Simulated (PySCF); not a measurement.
# CuF (SMILES [F][Cu]): TPSSh/aug-pc-1

What is the vertical ionisation energy of CuF at TPSSh/aug-pc-1? 

Program for the calculation: PySCF 2.14.0.

**Measured values to compare with.**

NIST CCCBDB quotes, for the gas: dipole moment 5.77 D.

How close the calculation comes is told below.

## Step 1: The structure to begin with

CuF: 2 atoms, total charge 0, spin state singlet. As SMILES, `[F][Cu]`. The shape is that of a PBE0-D4/def2-TZVP optimisation.

Bond lengths: F1–Cu2 1.765 Å.

## Step 2: The energy at TPSSh/aug-pc-1

mol.xyz reads:

```xyz
2
CuF
F      0.751010    -0.268940     0.377080
Cu    -0.751010     0.268940    -0.377080
```

run.py reads:

```python
# [F][Cu]
from pyscf import gto, dft

mol = gto.M(
    atom='mol.xyz',
    basis='aug-pc-1',
    verbose=3,
    max_memory=1860,
    charge=0,
)

mf = dft.RKS(mol, xc='tpssh')
mf.grids.level = 4
mf.conv_tol = 1e-10
mf.kernel()
if not mf.converged:
    mf = mf.newton().run(mf.mo_coeff, mf.mo_occ)

energy = mf.e_tot
print(f'total energy: {energy:.8f} hartree')
```

On the command line:

```console
$ OMP_NUM_THREADS=1 python run.py
```

Output:

```text
converged SCF energy = -1740.28254937922
total energy: -1740.28254938 hartree
```

Wall time 7.2 s (1 thread of Arm Neoverse V2, shared host); peak memory 0.32 GiB.

## Step 3: The doublet cation

calc.py reads:

```python
from pyscf import gto, dft

mol = gto.M(
    atom='''
F      1.419203    -0.508223     0.712578
Cu    -1.419203     0.508223    -0.712578
''',
    basis='aug-pc-1',
    charge=1,
    spin=1,
    unit='bohr',
    max_memory=1860,
    verbose=4,
)

mf = dft.UKS(mol)
mf.xc = 'tpssh'
mf.conv_tol = 1e-10
mf.grids.level = 4
mf.kernel()
if not mf.converged:
    mf = mf.newton().run(mf.mo_coeff, mf.mo_occ)

energy = mf.e_tot
print('E = %.10f Eh' % energy)
```

On the command line:

```console
$ OMP_NUM_THREADS=1 python calc.py
```

Output:

```text
PySCF version 2.14.0

[INPUT] num. atoms = 2
[INPUT] num. electrons = 37
[INPUT] charge = 1
[INPUT] spin (= nelec alpha-beta = 2S) = 1
[INPUT] symmetry False subgroup None
[INPUT] Mole.unit = bohr
[INPUT] Symbol           X                Y                Z      unit          X                Y                Z       unit  Magmom
[INPUT]  1 F      0.751009885269  -0.268940029665   0.377080038603 AA    1.419203000000  -0.508223000000   0.712578000000 Bohr   0.0
[INPUT]  2 Cu    -0.751009885269   0.268940029665  -0.377080038603 AA   -1.419203000000   0.508223000000  -0.712578000000 Bohr   0.0

nuclear repulsion = 78.2659513687379
number of shells = 7
number of NR pGTOs = 125
number of NR cGTOs = 70
basis = aug-pc-1
ecp = {}

[... 32 lines left out ...]
WARN: beta  nocc = 18  HOMO -0.0106726480002145 >= LUMO -0.0106725786264167
[... 1 line left out ...]
WARN: HOMO -0.0106725786264168 >= LUMO -0.0106725786264167
[... 8 lines left out ...]
WARN: beta  nocc = 18  HOMO -0.582256038821159 >= LUMO -0.581505975725577
[... 1 line left out ...]
WARN: HOMO -0.582256038821159 >= LUMO -0.581505975725577
[... 110 lines left out ...]
converged SCF energy = -1739.89805880984  <S^2> = 0.75421801  2S+1 = 2.0042136
E = -1739.8980588098 Eh
```

Wall time 27 s (1 thread of Arm Neoverse V2, shared host); peak memory 0.34 GiB.

## Step 4: Summary of results

Level: TPSSh/aug-pc-1.

```
                                          quantity           value
                         singlet CuF: total energy  -1740.28255 Eh
                        singlet CuF: dipole moment          4.95 D
                          singlet CuF: HOMO energy        -6.53 eV
                          singlet CuF: LUMO energy        -3.52 eV
                        singlet CuF: HOMO–LUMO gap         3.01 eV
                      doublet cation: total energy  -1739.89806 Eh
doublet cation: HOMO energy (highest over α and β)       -16.37 eV
 doublet cation: LUMO energy (lowest over α and β)       -14.44 eV
                              doublet cation: ⟨S²⟩           0.754
vertical ionisation energy (to the doublet cation)       10.463 eV
```

**Reading.** Removing an electron at fixed nuclei costs 10.46 eV (1009 kJ/mol). −ε(HOMO) before ionisation, 6.53 eV, is 3.93 eV below this ionisation energy. At TPSSh/aug-pc-1: Experiment gives 5.77 D for the dipole moment (NIST CCCBDB), so the computed value is 0.82 D (14 %) too low.
